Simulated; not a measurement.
# AsH₂ (doublet): one geometry, many settings at angle H2–As1–H3 = 103.0°

Aim: run AsH₂ (doublet) at one geometry under a spread of methods and options, and see what each costs and gives.

The runs use an electronic-structure code, Gaussian basis; the settings change from run to run.

11 further runs of the same task are left out: 7 that didn't finish, 4 set aside as unsound or not needed.

## 1. The geometry

The geometry derives from a PBE0/def2-TZVP stationary point (not a proven minimum). One angle is set to the value named; bond lengths are kept. No spin-orbit coupling is included. The filled d shell of As may be among the frozen orbitals whatever the setting's name suggests; the logs give the count.

3 atoms, charge 0, spin multiplicity 2.

Atoms are counted from 1 here; the program's logs count them from 0.

Bond lengths: As1–H2 1.526 Å, As1–H3 1.526 Å. Angles: H2–As1–H3 103.0°.

## 2. MP2 on ROHF/def2-mTZVP

Contents of in.yaml:

```yaml
crystal:
  periodic: [false, false, false]
  atoms:
    - {symbol: As, position_ang: [0.000000, -0.024896, 0.000000]}
    - {symbol: H, position_ang: [0.000000, 0.925266, -1.194505]}
    - {symbol: H, position_ang: [0.000000, 0.925255, 1.194514]}
basis:
  gaussian: {orbitals: def2-mTZVP, point_charges: [{charge: 0.50, position_ang: [3.536, -0.189, 0.057]}]}
magnetization: {spin_polarized: false, initial_magnetization: 1}
correlation: {method: mp2, electrons: valence}
output: {forces: true}
```

Run with:

```console
dft run in.yaml --threads 1 --pin off --events-out ev --progress --plain --max-ram 2393MiB
```

Output:

```text
Functional definition: HF
  name "HF"
  cite "Fock, Z. Phys. 61, 126 (1930) doi:10.1007/BF01340294"
  parent pbe
  exchange = exact_x
  correlation = 0
447 factors; integrals over basis functions are off by at most 4.6e-4 eV
mean field evaluation 1: about -60826.0374 eV, gradient 7.4e0 eV
mean field evaluation 2: about -60826.0373 eV, gradient 7.4e0 eV
mean field evaluation 4: about -60826.3614 eV, gradient 8.3e-1 eV
mean field evaluation 8: about -60826.3633 eV, gradient 1.7e-3 eV
mean field -60826.36332090 eV, -2235.3276224533 hartree, gradient 2.3e-6 eV, S^2 0.750000; 0 other end points of the search recorded, 0 dependent functions left out
mean field evaluation 16: about -60826.4701 eV, gradient 9.9e-4 eV
9 core orbitals not correlated: weight in the atoms' cores, before any rotation towards them, 1.000 or more for the frozen orbitals, at most 0.000 for the correlated occupied ones
reference -60826.36332090 eV, -2235.3276224533 hartree; 9, 8 occupied and 24, 25 virtual orbitals, 447 factors
second order -5.44392729 eV of doubles, -0.06437003 eV of singles
the calculation of the forces begins
Total energy: -60831.87161823 eV, -2235.5300486463 hartree
Atom 0 at     0.000000    -0.024896     0.000000 Å, force     0.172006    -0.680075    -0.001512 eV/Å
Atom 1 at     0.000000     0.925266    -1.194505 Å, force    -0.063083     0.354220     0.479778 eV/Å
Atom 2 at     0.000000     0.925255     1.194514 Å, force    -0.064314     0.358018    -0.477131 eV/Å
Dipole moment:    -0.096286     0.166171    -0.002274 e Å
```

Run time: 1.9 s. Hardware: 1 thread of Intel Xeon at 2.50GHz, shared host.

## 3. MP2 on ROHF/def2-TZVP

Contents of in.yaml:

```yaml
crystal:
  periodic: [false, false, false]
  atoms:
    - {symbol: As, position_ang: [0.000000, -0.024896, 0.000000]}
    - {symbol: H, position_ang: [0.000000, 0.925266, -1.194505]}
    - {symbol: H, position_ang: [0.000000, 0.925255, 1.194514]}
basis:
  gaussian: {orbitals: def2-TZVP, fitting: {mean_field: def2-universal-jkfit}}
magnetization: {spin_polarized: false, initial_magnetization: 1}
correlation: {method: mp2, electrons: outside_noble_gas}
scf: {lower_state_search: light}
```

Same command.

Output:

```text
Functional definition: HF
  name "HF"
  cite "Fock, Z. Phys. 61, 126 (1930) doi:10.1007/BF01340294"
  parent pbe
  exchange = exact_x
  correlation = 0
302 factors; integrals over basis functions are off by at most 6.4e-1 eV
mean field evaluation 1: about -60826.2107 eV, gradient 7.5e0 eV
mean field evaluation 2: about -60826.5189 eV, gradient 2.3e0 eV
mean field evaluation 4: about -60826.5522 eV, gradient 2.3e-1 eV
mean field -60826.55243349 eV, -2235.3345722129 hartree, gradient 1.7e-6 eV, S^2 0.750000; 0 other end points of the search recorded, 0 dependent functions left out
mean field evaluation 8: about -60826.2239 eV, gradient 6.2e0 eV
14 core orbitals not correlated: weight in the atoms' cores, before any rotation towards them, 1.000 or more for the frozen orbitals, at most 0.000 for the correlated occupied ones
reference -60826.55243349 eV, -2235.3345722129 hartree; 4, 3 occupied and 42, 43 virtual orbitals, 302 factors
second order -3.31274729 eV of doubles, -0.07095627 eV of singles
Total energy: -60829.93613706 eV, -2235.4589210252 hartree
```

Wall time 1.3 s (1 thread of Intel Xeon at 2.50GHz, shared host).

## 4. CISDT/cc-pVDZ

Contents of in.yaml:

```yaml
crystal:
  periodic: [false, false, false]
  atoms:
    - {symbol: As, position_ang: [0.000000, -0.024896, 0.000000]}
    - {symbol: H, position_ang: [0.000000, 0.925266, -1.194505]}
    - {symbol: H, position_ang: [0.000000, 0.925255, 1.194514]}
basis:
  gaussian: {orbitals: cc-pVDZ}
magnetization: {spin_polarized: false, initial_magnetization: 1}
correlation: {active_space: {ras: {orbitals: [3, 1, 19], electrons: 7, max_holes: 3, max_particles: 3}, fixed_orbitals: true}}
scf: {lower_state_search: full}
```

Same command.

Output:

```text
Functional definition: HF
  name "HF"
  cite "Fock, Z. Phys. 61, 126 (1930) doi:10.1007/BF01340294"
  parent pbe
  exchange = exact_x
  correlation = 0
417 factors; integrals over basis functions are off by at most 6.6e-4 eV
mean field evaluation 1: about -60825.4233 eV, gradient 7.1e0 eV
mean field evaluation 2: about -60825.4240 eV, gradient 7.1e0 eV
mean field evaluation 4: about -60825.7167 eV, gradient 4.1e-1 eV
mean field evaluation 8: about -60825.7173 eV, gradient 1.4e-6 eV
mean field evaluation 16: about -60819.2102 eV, gradient 8.6e0 eV
mean field evaluation 32: about -60825.7173 eV, gradient 3.0e-4 eV
mean field -60825.71726366 eV, -2235.3038802877 hartree, gradient 1.7e-6 eV, S^2 0.750000; 3 other end points of the search recorded, 0 dependent functions left out
reference -60825.71726366 eV, -2235.3038802877 hartree; 18, 17 occupied and 19, 20 virtual orbitals, 417 factors
state -60829.11146078 eV, -2235.4286147309 hartree
Total energy: -60829.11146078 eV, -2235.4286147309 hartree
```

Wall time 4 s (1 thread of Intel Xeon at 2.50GHz, shared host).

From the report: 40,608 determinants.

## 5. CCSDT(Q)/B on ROHF/cc-pVDZ

Edit in.yaml of step 4 so:

```diff
@@ -9,3 +9,4 @@
 magnetization: {spin_polarized: false, initial_magnetization: 1}
-correlation: {active_space: {ras: {orbitals: [3, 1, 19], electrons: 7, max_holes: 3, max_particles: 3}, fixed_orbitals: true}}
-scf: {lower_state_search: full}
+hamiltonian: {pseudopotentials: {relativity: scalar}}
+correlation: {method: ccsdt_q_b, electrons: outside_noble_gas}
+accuracy: high
```

The command is unchanged.

Output, cut to the lines that bear on the results:

```text
Functional definition: HF
  name "HF"
  cite "Fock, Z. Phys. 61, 126 (1930) doi:10.1007/BF01340294"
  parent pbe
[...]
722 factors; integrals over basis functions are off by at most 4.5e-9 eV
[...]
mean field -61353.72154430 eV, -2254.7076797070 hartree, gradient 5.3e-8 eV, S^2 0.750000; 1 other end points of the search recorded, 0 dependent functions left out
determinant -61353.72154430 eV, -2254.7076797070 hartree, with singles and doubles -61357.15366247 eV, -2254.8338077233 hartree
determinant -61350.95774704 eV, -2254.6061120309 hartree, with singles and doubles -61354.45065721 eV, -2254.7344741122 hartree
14 core orbitals not correlated: weight in the atoms' cores, before any rotation towards them, 1.000 or more for the frozen orbitals, at most 0.000 for the correlated occupied ones
reference -61353.72154430 eV, -2254.7076797070 hartree; 4, 3 occupied and 19, 20 virtual orbitals, 722 factors
second order -2.71723815 eV of doubles, -0.06297891 eV of singles
cycle   1  -3.25935411 eV  change   -4.8e-1 eV  update   5.5e-2
[...]
cycle  22  -3.51602261 eV  change   4.9e-10 eV  update  5.9e-10
perturbative correction -0.00253310 eV, -0.0000930896 hartree
Total energy: -61357.24010001 eV, -2254.8369842441 hartree
Relativity: scalar
```

It took 12 s on 1 thread of Intel Xeon at 2.50GHz, shared host.

From the report: correlation -3.5186 eV; T1 0.017; largest double amplitude 0.06.

## 6. CCSD/def2-mTZVP

Contents of in.yaml:

```yaml
crystal:
  periodic: [false, false, false]
  atoms:
    - {symbol: As, position_ang: [0.000000, -0.024896, 0.000000]}
    - {symbol: H, position_ang: [0.000000, 0.925266, -1.194505]}
    - {symbol: H, position_ang: [0.000000, 0.925255, 1.194514]}
basis:
  gaussian: {orbitals: def2-mTZVP}
magnetization: {spin_polarized: true, initial_magnetization: 1}
hamiltonian: {xc: {name: PBE}}
correlation: {method: ccsd, electrons: all}
scf: {omitted_lower_state_checks: [cluster_reference]}
output: {forces: true}
```

Launched as before.

Output, cut to the lines that bear on the results:

```text
Functional definition: PBE
  name "PBE"
  cite "Perdew, Burke & Ernzerhof, Phys. Rev. Lett. 77, 3865 (1996) doi:10.1103/PhysRevLett.77.3865"
  parent pbe
[...]
447 factors; integrals over basis functions are off by at most 4.0e-4 eV
[...]
mean field -60863.28011280 eV, -2236.6842895323 hartree, gradient 3.6e-6 eV, S^2 0.752798; 0 other end points of the search recorded, 0 dependent functions left out
reference -60825.89023645 eV, -2235.3102369204 hartree; 18, 17 occupied and 24, 25 virtual orbitals, 447 factors
second order -8.62264018 eV of doubles, -0.49841590 eV of singles
cycle   1  -8.26244817 eV  change    8.3e-1 eV  update   7.0e-2
[...]
cycle  11  -8.69541206 eV  change   -2.1e-6 eV  update   1.8e-6
[...]
Total energy: -60834.58564851 eV, -2235.6297874196 hartree
Atom 0 at     0.000000    -0.024896     0.000000 Å, force     0.000000    -1.106239    -0.000005 eV/Å
Atom 1 at     0.000000     0.925266    -1.194505 Å, force    -0.000000     0.553118     0.229939 eV/Å
Atom 2 at     0.000000     0.925255     1.194514 Å, force    -0.000000     0.553121    -0.229933 eV/Å
Dipole moment:     0.000000     0.133881     0.000001 e Å
Checks for a lower state left out: cluster_reference
```

It took 17 s on 1 thread of Intel Xeon at 2.50GHz, shared host.

From the report: ⟨S²⟩ of the determinant 0.753 (pure doublet: 0.75); correlation -8.6954 eV; T1 0.008; largest double amplitude 0.06. The orbitals are Kohn-Sham ones, so correlation energy and T1 don't compare with those on Hartree-Fock orbitals.

## 7. All runs side by side

Where basis and cores are those of an earlier FCI/cc-pVDZ run (-60829.2312 eV), and the state is the same kind, the miss against it is given.

```
                                         level         correlated  functions  energy (eV)  from FCI (meV)   time
MP2 on ROHF/def2-mTZVP (beside a point charge)            valence         42  -60831.8716                  1.9 s
                         MP2 on ROHF/def2-TZVP  outside noble gas         60  -60829.9361                  1.3 s
                                 CISDT/cc-pVDZ  outside noble gas         37  -60829.1115           119.8    4 s
   CCSDT(Q)/B on ROHF/cc-pVDZ (relativity set)  outside noble gas         37  -61357.2401                   12 s
             CCSD/def2-mTZVP (on PBE orbitals)                all         42  -60834.5856                   17 s
```

## 8. Summary of results

```
quantity                                    value
    runs                                        5
quickest             MP2 on ROHF/def2-TZVP, 1.3 s
 slowest  CCSD/def2-mTZVP (on PBE orbitals), 17 s
```

Total energies in different bases, with other cores or another treatment of relativity can't be set against each other. CCSD/def2-mTZVP (on PBE orbitals) took 13 times as long as MP2 on ROHF/def2-TZVP; the jobs differ in more than the method.
